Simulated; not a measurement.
# Cr(tmeda)(hfac)2 (C₁₆H₁₈CrF₁₂N₂O₄) (quintet): one molecule under many settings

Aim: run Cr(tmeda)(hfac)2 (C₁₆H₁₈CrF₁₂N₂O₄) (quintet) under a spread of inputs, and see what each costs and gives.

Method: the settings change from run to run; program: unnamed code, Gaussian basis.

1 further run of the same task is left out (it didn't finish).

## (1) The geometry

The structure was relaxed beforehand with r2SCAN-D4/def2-SVP.

53 atoms, charge 0, spin multiplicity 5.

Atoms are counted from 1 here; the program's logs count them from 0.

Bond lengths: Cr1–N2 2.171 Å, Cr1–N7 2.147 Å, Cr1–O26 1.949 Å, Cr1–O38 1.957 Å, Cr1–O40 1.939 Å, Cr1–O52 1.937 Å, N2–C3 1.474 Å, N2–C4 1.476 Å, N2–C5 1.481 Å, C3–H10 1.106 Å, C3–H11 1.099 Å, C3–H12 1.096 Å, C4–H13 1.106 Å, C4–H14 1.096 Å, C4–H15 1.099 Å, C5–C6 1.521 Å, C5–H16 1.101 Å, C5–H17 1.108 Å and more. Angles: N2–Cr1–N7 85.3°, N2–Cr1–O26 91.9°, N2–Cr1–O38 91.6°, N2–Cr1–O40 87.1°, N2–Cr1–O52 175.0°, N7–Cr1–O26 176.3°, N7–Cr1–O38 87.5°, N7–Cr1–O40 90.2°, N7–Cr1–O52 91.1°, O26–Cr1–O38 90.2°, O26–Cr1–O40 92.0°, O26–Cr1–O52 91.9°, O38–Cr1–O40 177.5°, O38–Cr1–O52 91.8°, O40–Cr1–O52 89.4°, Cr1–N2–C3 111.8°, Cr1–N2–C4 110.7°, Cr1–N2–C5 102.8° and more.

## (2) PBE0/STO-3G

Set apart from the defaults: coordinates scaled by 1.05.

File in.yaml:

```yaml
crystal:
  periodic: [false, false, false]
  atoms:
    - {symbol: Cr, position_ang: [0.219621, -0.027907, 0.021229]}
    - {symbol: N, position_ang: [0.365616, -0.132072, 2.294200]}
    - {symbol: C, position_ang: [-0.022262, 1.212019, 2.956040]}
    - {symbol: C, position_ang: [-0.555845, -1.246453, 2.851967]}
    - {symbol: C, position_ang: [1.863157, -0.478024, 2.527757]}
    - {symbol: C, position_ang: [2.802438, 0.378625, 1.561438]}
    - {symbol: N, position_ang: [2.470568, 0.092900, 0.068110]}
    - {symbol: C, position_ang: [3.107654, -1.235961, -0.414553]}
    - {symbol: C, position_ang: [2.978922, 1.238507, -0.845674]}
    - {symbol: H, position_ang: [0.073352, 1.133134, 4.110866]}
    - {symbol: H, position_ang: [-1.117348, 1.458678, 2.686729]}
    - {symbol: H, position_ang: [0.634474, 2.073464, 2.566814]}
    - {symbol: H, position_ang: [-0.435171, -1.331027, 4.003755]}
    - {symbol: H, position_ang: [-0.302170, -2.248279, 2.345292]}
    - {symbol: H, position_ang: [-1.649606, -0.982070, 2.597280]}
    - {symbol: H, position_ang: [1.989988, -1.606581, 2.311523]}
    - {symbol: H, position_ang: [2.158393, -0.300791, 3.638783]}
    - {symbol: H, position_ang: [3.921514, 0.153778, 1.781749]}
    - {symbol: H, position_ang: [2.638766, 1.509019, 1.741455]}
    - {symbol: H, position_ang: [4.264770, -1.142039, -0.408236]}
    - {symbol: H, position_ang: [2.742549, -1.448067, -1.487869]}
    - {symbol: H, position_ang: [2.774907, -2.116694, 0.246304]}
    - {symbol: H, position_ang: [4.136810, 1.303523, -0.798865]}
    - {symbol: H, position_ang: [2.644951, 1.015965, -1.927129]}
    - {symbol: H, position_ang: [2.509267, 2.237003, -0.519012]}
    - {symbol: O, position_ang: [-1.825213, -0.057582, 0.084107]}
    - {symbol: C, position_ang: [-2.612072, 0.948945, -0.343169]}
    - {symbol: C, position_ang: [-4.092885, 0.464391, -0.691151]}
    - {symbol: F, position_ang: [-4.724487, -0.042695, 0.466065]}
    - {symbol: F, position_ang: [-4.060814, -0.570320, -1.642109]}
    - {symbol: F, position_ang: [-4.894469, 1.503776, -1.197342]}
    - {symbol: C, position_ang: [-2.238369, 2.364466, -0.470437]}
    - {symbol: C, position_ang: [-0.870815, 2.810804, -0.185718]}
    - {symbol: C, position_ang: [-0.524516, 4.361912, -0.081525]}
    - {symbol: F, position_ang: [0.589670, 4.686264, -0.880605]}
    - {symbol: F, position_ang: [-0.181812, 4.687740, 1.256502]}
    - {symbol: F, position_ang: [-1.593140, 5.187937, -0.463442]}
    - {symbol: O, position_ang: [0.197203, 2.026212, 0.060354]}
    - {symbol: H, position_ang: [-3.033437, 3.131001, -0.766442]}
    - {symbol: O, position_ang: [0.319858, -2.061319, 0.023892]}
    - {symbol: C, position_ang: [-0.310115, -2.824242, -0.921343]}
    - {symbol: C, position_ang: [-0.471160, -4.333295, -0.472289]}
    - {symbol: F, position_ang: [-1.163077, -4.426848, 0.761163]}
    - {symbol: F, position_ang: [0.797465, -4.932181, -0.264347]}
    - {symbol: F, position_ang: [-1.163218, -5.114826, -1.413148]}
    - {symbol: C, position_ang: [-0.806330, -2.349740, -2.212376]}
    - {symbol: C, position_ang: [-0.562446, -0.966991, -2.654899]}
    - {symbol: C, position_ang: [-1.276434, -0.381386, -3.943985]}
    - {symbol: F, position_ang: [-2.140536, 0.684893, -3.586060]}
    - {symbol: F, position_ang: [-2.045120, -1.344439, -4.624672]}
    - {symbol: F, position_ang: [-0.338771, 0.145778, -4.857927]}
    - {symbol: O, position_ang: [0.223615, -0.053319, -2.012647]}
    - {symbol: H, position_ang: [-1.413893, -3.055595, -2.876408]}
basis:
  gaussian: {orbitals: STO-3G}
magnetization: {spin_polarized: true, initial_magnetization: 4}
hamiltonian: {xc: {name: PBE0}}
output: {forces: true}
```

Command:

```sh
> dft run in.yaml --threads 2 --pin off --events-out ev --progress --plain --max-ram 22528MiB --backend cuda --devices 0, --max-vram 18GiB
```

What it wrote, shortened:

```text
Functional definition: PBE0
  name "PBE0"
  cite "Adamo & Barone, J. Chem. Phys. 110, 6158 (1999) doi:10.1063/1.478522"
  cite "Perdew, Burke & Ernzerhof, Phys. Rev. Lett. 77, 3865 (1996) doi:10.1103/PhysRevLett.77.3865"
  parent pbe
[...]
3050 factors; integrals over basis functions are off by at most 1.3e-4 eV
[...]
mean field -87892.20833169 eV, -3229.9790807110 hartree, gradient 5.7e-5 eV, S^2 6.056543; 3 other end points of the search recorded, 0 dependent functions left out
[...]
reference -87892.20836480 eV, -3229.9790819279 hartree; 148, 144 occupied and 58, 62 virtual orbitals, 3050 factors
Total energy: -87892.20836480 eV, -3229.9790819279 hartree
Atom 0 at     0.219621    -0.027907     0.021229 Å, force    -1.816826    -0.308814    -2.134674 eV/Å
Atom 1 at     0.365616    -0.132072     2.294200 Å, force    -0.021156     0.153131    -1.420783 eV/Å
Atom 2 at    -0.022262     1.212019     2.956040 Å, force    -0.367211     0.725851     0.842599 eV/Å
Atom 3 at    -0.555845    -1.246453     2.851967 Å, force    -0.498360    -0.525433     0.680995 eV/Å
Atom 4 at     1.863157    -0.478024     2.527757 Å, force     0.435435    -0.688761     0.897330 eV/Å
Atom 5 at     2.802438     0.378625     1.561438 Å, force     0.961967     0.665087     0.379162 eV/Å
Atom 6 at     2.470568     0.092900     0.068110 Å, force    -1.351471    -0.123267     0.059373 eV/Å
[...]
Atom 37 at     0.197203     2.026212     0.060354 Å, force    -0.599156    -1.303817    -0.160626 eV/Å
Atom 38 at    -3.033437     3.131001    -0.766442 Å, force     1.324676    -1.279039     0.513216 eV/Å
Atom 39 at     0.319858    -2.061319     0.023892 Å, force    -0.634765     1.458862    -0.426456 eV/Å
Atom 40 at    -0.310115    -2.824242    -0.921343 Å, force    -0.186783     1.909079    -1.109692 eV/Å
Atom 41 at    -0.471160    -4.333295    -0.472289 Å, force    -0.000679    -0.376819     0.108522 eV/Å
Atom 42 at    -1.163077    -4.426848     0.761163 Å, force     0.338156     0.064952    -0.586372 eV/Å
Atom 43 at     0.797465    -4.932181    -0.264347 Å, force    -0.603203     0.247301    -0.101423 eV/Å
Atom 44 at    -1.163218    -5.114826    -1.413148 Å, force     0.292048     0.377061     0.375339 eV/Å
Atom 45 at    -0.806330    -2.349740    -2.212376 Å, force     0.228464     0.351386     0.342627 eV/Å
Atom 46 at    -0.562446    -0.966991    -2.654899 Å, force     0.258414    -1.280226     1.760178 eV/Å
Atom 47 at    -1.276434    -0.381386    -3.943985 Å, force    -0.215021     0.101001    -0.355226 eV/Å
Atom 48 at    -2.140536     0.684893    -3.586060 Å, force     0.454694    -0.603095    -0.180343 eV/Å
Atom 49 at    -2.045120    -1.344439    -4.624672 Å, force     0.352715     0.389797     0.328122 eV/Å
Atom 50 at    -0.338771     0.145778    -4.857927 Å, force    -0.367898    -0.208682     0.326673 eV/Å
Atom 51 at     0.223615    -0.053319    -2.012647 Å, force    -0.685277    -0.469467     1.956521 eV/Å
Atom 52 at    -1.413893    -3.055595    -2.876408 Å, force     1.009345     1.172869     1.088886 eV/Å
Dipole moment:     1.704057     0.266403     1.735485 e Å
```

Run time: 24 s. Hardware: 1 × H100 (card shared with other runs) with 2 threads of AMD EPYC 7R13, shared host; peak host memory 2.2 GiB.

Largest force 2.820 eV/Å, dipole 11.75 D, ⟨S²⟩ 6.057.

## (3) B97M-V/6-31G*

Options: charge +1, multiplicity 2, density fitting with def2-universal-jkfit.

File in.yaml:

```yaml
crystal:
  periodic: [false, false, false]
  atoms:
    - {symbol: Cr, position_ang: [0.209163, -0.026578, 0.020218]}
    - {symbol: N, position_ang: [0.348206, -0.125783, 2.184953]}
    - {symbol: C, position_ang: [-0.021202, 1.154303, 2.815276]}
    - {symbol: C, position_ang: [-0.529377, -1.187099, 2.716159]}
    - {symbol: C, position_ang: [1.774435, -0.455261, 2.407388]}
    - {symbol: C, position_ang: [2.668989, 0.360595, 1.487084]}
    - {symbol: N, position_ang: [2.352922, 0.088476, 0.064866]}
    - {symbol: C, position_ang: [2.959671, -1.177106, -0.394812]}
    - {symbol: C, position_ang: [2.837069, 1.179531, -0.805404]}
    - {symbol: H, position_ang: [0.069859, 1.079175, 3.915111]}
    - {symbol: H, position_ang: [-1.064141, 1.389217, 2.558790]}
    - {symbol: H, position_ang: [0.604261, 1.974727, 2.444585]}
    - {symbol: H, position_ang: [-0.414449, -1.267645, 3.813100]}
    - {symbol: H, position_ang: [-0.287781, -2.141219, 2.233612]}
    - {symbol: H, position_ang: [-1.571053, -0.935305, 2.473600]}
    - {symbol: H, position_ang: [1.895227, -1.530077, 2.201450]}
    - {symbol: H, position_ang: [2.055612, -0.286468, 3.465508]}
    - {symbol: H, position_ang: [3.734775, 0.146455, 1.696904]}
    - {symbol: H, position_ang: [2.513111, 1.437161, 1.658529]}
    - {symbol: H, position_ang: [4.061686, -1.087656, -0.388796]}
    - {symbol: H, position_ang: [2.611951, -1.379112, -1.417018]}
    - {symbol: H, position_ang: [2.642769, -2.015899, 0.234575]}
    - {symbol: H, position_ang: [3.939819, 1.241451, -0.760824]}
    - {symbol: H, position_ang: [2.519001, 0.967586, -1.835361]}
    - {symbol: H, position_ang: [2.389779, 2.130479, -0.494297]}
    - {symbol: O, position_ang: [-1.738298, -0.054840, 0.080102]}
    - {symbol: C, position_ang: [-2.487687, 0.903758, -0.326828]}
    - {symbol: C, position_ang: [-3.897986, 0.442277, -0.658239]}
    - {symbol: F, position_ang: [-4.499511, -0.040662, 0.443872]}
    - {symbol: F, position_ang: [-3.867442, -0.543162, -1.563913]}
    - {symbol: F, position_ang: [-4.661399, 1.432167, -1.140326]}
    - {symbol: C, position_ang: [-2.131780, 2.251872, -0.448035]}
    - {symbol: C, position_ang: [-0.829347, 2.676956, -0.176874]}
    - {symbol: C, position_ang: [-0.499539, 4.154201, -0.077642]}
    - {symbol: F, position_ang: [0.561590, 4.463108, -0.838671]}
    - {symbol: F, position_ang: [-0.173154, 4.464515, 1.196669]}
    - {symbol: F, position_ang: [-1.517276, 4.940893, -0.441373]}
    - {symbol: O, position_ang: [0.187812, 1.929725, 0.057480]}
    - {symbol: H, position_ang: [-2.888988, 2.981906, -0.729944]}
    - {symbol: O, position_ang: [0.304627, -1.963161, 0.022755]}
    - {symbol: C, position_ang: [-0.295348, -2.689754, -0.877470]}
    - {symbol: C, position_ang: [-0.448724, -4.126947, -0.449799]}
    - {symbol: F, position_ang: [-1.107692, -4.216046, 0.724917]}
    - {symbol: F, position_ang: [0.759491, -4.697315, -0.251759]}
    - {symbol: F, position_ang: [-1.107827, -4.871262, -1.345855]}
    - {symbol: C, position_ang: [-0.767933, -2.237848, -2.107025]}
    - {symbol: C, position_ang: [-0.535662, -0.920944, -2.528476]}
    - {symbol: C, position_ang: [-1.215651, -0.363225, -3.756176]}
    - {symbol: F, position_ang: [-2.038605, 0.652279, -3.415295]}
    - {symbol: F, position_ang: [-1.947733, -1.280418, -4.404450]}
    - {symbol: F, position_ang: [-0.322640, 0.138836, -4.626598]}
    - {symbol: O, position_ang: [0.212966, -0.050780, -1.916806]}
    - {symbol: H, position_ang: [-1.346564, -2.910091, -2.739436]}
basis:
  gaussian: {orbitals: "6-31G*", fitting: {mean_field: def2-universal-jkfit}}
total_charge: 1
magnetization: {spin_polarized: true, initial_magnetization: 1}
hamiltonian: {xc: {name: B97M-V}}
scf: {omitted_lower_state_checks: [starts]}
output: {forces: true}
```

Same command.

What it wrote, shortened:

```text
Functional definition: B97M-V
  name "B97M-V"
  cite "Mardirossian & Head-Gordon, J. Chem. Phys. 142, 074111 (2015) doi:10.1063/1.4907719"
  cite "Becke, J. Chem. Phys. 107, 8554 (1997) doi:10.1063/1.475007"
  cite "Vydrov & Van Voorhis, J. Chem. Phys. 133, 244103 (2010) doi:10.1063/1.3521275"
  # Of w^i u^j: cxij and so on, Table III.
[...]
  gx(w, u) = cx00 + cx01*u + cx02*u^2 + (cx10 + cx11*u)*w
  gss(w, u) = css00 + css02*u^2 + css10*w + (css32*w^3 + css42*w^4)*u^2
  gos(w, u) = cos00 + cos01*u + cos03*u^3 + cos10*w + cos32*w^3*u^2
[...]
      + integral(e_c_pw_mod_opposite_spin*gos(b97_w_opposite, b97_u_opposite)) + vv10(b, c)
[...]
3174 factors; integrals over basis functions are off by at most 2.1e-1 eV
[...]
mean field -89053.35822436 eV, -3272.6505522111 hartree, gradient 6.6e-8 eV, S^2 1.711173; 0 other end points of the search recorded, 0 dependent functions left out
[...]
Atom 44 at    -1.107827    -4.871262    -1.345855 Å, force     0.138886     0.471245     0.100342 eV/Å
Atom 45 at    -0.767933    -2.237848    -2.107025 Å, force    -0.236048     0.219779    -0.155048 eV/Å
Atom 46 at    -0.535662    -0.920944    -2.528476 Å, force     0.601029     0.411975     0.865109 eV/Å
Atom 47 at    -1.215651    -0.363225    -3.756176 Å, force    -0.206574     0.376069    -1.385896 eV/Å
Atom 48 at    -2.038605     0.652279    -3.415295 Å, force     0.294181    -0.421252     0.333404 eV/Å
Atom 49 at    -1.947733    -1.280418    -4.404450 Å, force     0.249324     0.114179     0.422840 eV/Å
Atom 50 at    -0.322640     0.138836    -4.626598 Å, force    -0.101730    -0.273859     0.528494 eV/Å
Atom 51 at     0.212966    -0.050780    -1.916806 Å, force    -1.256593    -0.862285    -0.522795 eV/Å
Atom 52 at    -1.346564    -2.910091    -2.739436 Å, force     0.219309     0.243880     0.210692 eV/Å
Dipole moment:     1.312748    -0.086335     1.057553 e Å
Checks for a lower state left out: starts
```

It took 66 s on 1 × H100 (card shared with other runs) with 2 threads of AMD EPYC 7R13, shared host; peak host memory 2.3 GiB.

Largest force 1.611 eV/Å, ⟨S²⟩ 1.711. The spin excess of 0.96 shows a contaminated determinant.

## (4) wB97M-V/6-31G

Options: the search for lower states set to light.

in.yaml, as its differences from that of step 3:

```diff
@@ -57,7 +57,6 @@
 basis:
-  gaussian: {orbitals: "6-31G*", fitting: {mean_field: def2-universal-jkfit}}
-total_charge: 1
-magnetization: {spin_polarized: true, initial_magnetization: 1}
-hamiltonian: {xc: {name: B97M-V}}
-scf: {omitted_lower_state_checks: [starts]}
+  gaussian: {orbitals: 6-31G}
+magnetization: {spin_polarized: true, initial_magnetization: 4}
+hamiltonian: {xc: {name: wB97M-V}}
+scf: {lower_state_search: light}
 output: {forces: true}
```

Launched as before.

What it wrote:

```text
Functional definition: wB97M-V
  name "wB97M-V"
  cite "Mardirossian & Head-Gordon, J. Chem. Phys. 144, 214110 (2016) doi:10.1063/1.4952647"
  cite "Becke, J. Chem. Phys. 107, 8554 (1997) doi:10.1063/1.475007"
  cite "Vydrov & Van Voorhis, J. Chem. Phys. 133, 244103 (2010) doi:10.1063/1.3521275"
  # Of w^i u^j: cxij and so on, Table III.
  parameter omega = 0.3/bohr
  parameter cx = 0.15
  parameter cx01 = 1.007
  parameter cx10 = 0.259
  parameter css00 = 0.443
  parameter css04 = -1.437
  parameter css10 = -4.535
  parameter css20 = -3.390
  parameter css43 = 4.278
  parameter cos00 = 1.000
  parameter cos10 = 1.358
  parameter cos20 = 2.924
  parameter cos21 = -8.812
  parameter cos60 = -1.390
  parameter cos61 = 9.142
  parameter b = 6.0
  parameter c = 0.01
  gx(w, u) = 1 - cx + cx01*u + cx10*w
  gss(w, u) = css00 + css04*u^4 + css10*w + css20*w^2 + css43*w^4*u^3
  gos(w, u) = cos00 + cos10*w + (cos20 + cos21*u)*w^2 + (cos60 + cos61*u)*w^6
  exchange = spin_sum(e_x_unif_sr(omega)*gx(b97_w, b97_u_x)) + cx*exact_x_sr(omega) + exact_x_lr(omega)
  correlation = spin_sum(e_c_pw_mod_same_spin*gss(b97_w, b97_u_same))
      + integral(e_c_pw_mod_opposite_spin*gos(b97_w_opposite, b97_u_opposite)) + vv10(b, c)
4347 factors; integrals over basis functions are off by at most 2.1e-4 eV
1454 factors; integrals over basis functions are off by at most 2.3e-6 eV
mean field evaluation 1: about -89017.9652 eV, gradient 7.9e1 eV
mean field evaluation 2: about -89013.9744 eV, gradient 9.5e1 eV
mean field evaluation 4: about -89043.7678 eV, gradient 6.1e0 eV
mean field evaluation 8: about -89044.7520 eV, gradient 1.2e0 eV
mean field evaluation 16: about -89044.7714 eV, gradient 3.1e-2 eV
mean field evaluation 32: about -89044.7715 eV, gradient 5.8e-4 eV
mean field -89044.77155035 eV, -3272.3349977615 hartree, gradient 4.3e-5 eV, S^2 6.051943; 4 other end points of the search recorded, 0 dependent functions left out
the calculation of the forces begins
reference -89044.77163401 eV, -3272.3350008359 hartree; 148, 144 occupied and 223, 227 virtual orbitals, 4347 factors
Total energy: -89044.77163401 eV, -3272.3350008359 hartree
Atom 0 at     0.209163    -0.026578     0.020218 Å, force     1.007561    -1.060951    -0.007486 eV/Å
Atom 1 at     0.348206    -0.125783     2.184953 Å, force     0.052454     0.147715    -0.460056 eV/Å
Atom 2 at    -0.021202     1.154303     2.815276 Å, force    -0.143414     0.609680     0.248190 eV/Å
Atom 3 at    -0.529377    -1.187099     2.716159 Å, force    -0.448943    -0.584629     0.152724 eV/Å
Atom 4 at     1.774435    -0.455261     2.407388 Å, force     0.500265    -0.446479     0.294906 eV/Å
Atom 5 at     2.668989     0.360595     1.487084 Å, force     0.352852     0.363675     0.441960 eV/Å
Atom 6 at     2.352922     0.088476     0.064866 Å, force    -0.549831    -0.009504     0.109916 eV/Å
Atom 7 at     2.959671    -1.177106    -0.394812 Å, force     0.213342    -0.689374    -0.252562 eV/Å
Atom 8 at     2.837069     1.179531    -0.805404 Å, force     0.140736     0.528153    -0.476917 eV/Å
Atom 9 at     0.069859     1.079175     3.915111 Å, force    -0.026242     0.052441    -0.230183 eV/Å
Atom 10 at    -1.064141     1.389217     2.558790 Å, force     0.150362    -0.051851     0.095995 eV/Å
Atom 11 at     0.604261     1.974727     2.444585 Å, force    -0.101418    -0.143637     0.126307 eV/Å
Atom 12 at    -0.414449    -1.267645     3.813100 Å, force    -0.024262     0.023962    -0.205270 eV/Å
Atom 13 at    -0.287781    -2.141219     2.233612 Å, force    -0.085149     0.198209     0.071459 eV/Å
Atom 14 at    -1.571053    -0.935305     2.473600 Å, force     0.191355    -0.096698     0.075651 eV/Å
Atom 15 at     1.895227    -1.530077     2.201450 Å, force    -0.037319     0.215426     0.024937 eV/Å
Atom 16 at     2.055612    -0.286468     3.465508 Å, force    -0.091423    -0.015367    -0.207949 eV/Å
Atom 17 at     3.734775     0.146455     1.696904 Å, force    -0.221492     0.031697    -0.066306 eV/Å
Atom 18 at     2.513111     1.437161     1.658529 Å, force     0.044257    -0.182679    -0.024505 eV/Å
Atom 19 at     4.061686    -1.087656    -0.388796 Å, force    -0.202933    -0.000752     0.007049 eV/Å
Atom 20 at     2.611951    -1.379112    -1.417018 Å, force     0.062285     0.027134     0.220087 eV/Å
Atom 21 at     2.642769    -2.015899     0.234575 Å, force     0.048211     0.169727    -0.171836 eV/Å
Atom 22 at     3.939819     1.241451    -0.760824 Å, force    -0.217863     0.006298    -0.000722 eV/Å
Atom 23 at     2.519001     0.967586    -1.835361 Å, force     0.046512     0.051614     0.212386 eV/Å
Atom 24 at     2.389779     2.130479    -0.494297 Å, force     0.128309    -0.163730    -0.085775 eV/Å
Atom 25 at    -1.738298    -0.054840     0.080102 Å, force    -0.258078     0.121742    -0.003900 eV/Å
Atom 26 at    -2.487687     0.903758    -0.326828 Å, force    -0.032926     0.299635    -0.202330 eV/Å
Atom 27 at    -3.897986     0.442277    -0.658239 Å, force     1.452255     0.384626     0.352285 eV/Å
Atom 28 at    -4.499511    -0.040662     0.443872 Å, force    -0.738588    -0.612815     1.715712 eV/Å
Atom 29 at    -3.867442    -0.543162    -1.563913 Å, force     0.217615    -1.364378    -1.332607 eV/Å
Atom 30 at    -4.661399     1.432167    -1.140326 Å, force    -0.990072     1.636284    -0.699690 eV/Å
Atom 31 at    -2.131780     2.251872    -0.448035 Å, force    -0.130951     0.249512     0.019467 eV/Å
Atom 32 at    -0.829347     2.676956    -0.176874 Å, force    -0.446188    -0.092293    -0.138788 eV/Å
Atom 33 at    -0.499539     4.154201    -0.077642 Å, force    -0.197756    -1.482568    -0.128951 eV/Å
Atom 34 at     0.561590     4.463108    -0.838671 Å, force     1.504470     0.269712    -1.160476 eV/Å
Atom 35 at    -0.173154     4.464515     1.196669 Å, force     0.356232     0.216490     1.789398 eV/Å
Atom 36 at    -1.517276     4.940893    -0.441373 Å, force    -1.678981     1.050411    -0.584982 eV/Å
Atom 37 at     0.187812     1.929725     0.057480 Å, force    -0.086968     0.369652     0.167983 eV/Å
Atom 38 at    -2.888988     2.981906    -0.729944 Å, force     0.223480    -0.217421     0.054500 eV/Å
Atom 39 at     0.304627    -1.963161     0.022755 Å, force     1.186215     1.620706     1.556895 eV/Å
Atom 40 at    -0.295348    -2.689754    -0.877470 Å, force    -1.294011    -1.688124    -1.790601 eV/Å
Atom 41 at    -0.448724    -4.126947    -0.449799 Å, force     0.231379     2.769107    -0.828881 eV/Å
Atom 42 at    -1.107692    -4.216046     0.724917 Å, force    -1.038216    -0.195660     1.941757 eV/Å
Atom 43 at     0.759491    -4.697315    -0.251759 Å, force     1.890030    -0.964142     0.352431 eV/Å
Atom 44 at    -1.107827    -4.871262    -1.345855 Å, force    -1.088063    -1.214761    -1.493907 eV/Å
Atom 45 at    -0.767933    -2.237848    -2.107025 Å, force     0.122300     0.046796     0.003576 eV/Å
Atom 46 at    -0.535662    -0.920944    -2.528476 Å, force    -1.799871    -1.930256    -1.744805 eV/Å
Atom 47 at    -1.215651    -0.363225    -3.756176 Å, force     1.433967    -1.363511     2.370462 eV/Å
Atom 48 at    -2.038605     0.652279    -3.415295 Å, force    -1.480812     1.841033     0.556747 eV/Å
Atom 49 at    -1.947733    -1.280418    -4.404450 Å, force    -1.193006    -1.465416    -1.027063 eV/Å
Atom 50 at    -0.322640     0.138836    -4.626598 Å, force     1.376446     0.900917    -1.466033 eV/Å
Atom 51 at     0.212966    -0.050780    -1.916806 Å, force     1.520014     1.656112     1.670077 eV/Å
Atom 52 at    -1.346564    -2.910091    -2.739436 Å, force     0.151869     0.178524     0.159723 eV/Å
Dipole moment:     1.065617     0.888306     1.635730 e Å
```

Run time: 62 s. Hardware: 1 × H100 (card shared with other runs) with 2 threads of AMD EPYC 7R13, shared host; peak host memory 3.4 GiB.

Largest force 3.164 eV/Å, dipole 10.30 D, ⟨S²⟩ 6.052.

[end of part 1 of 2]
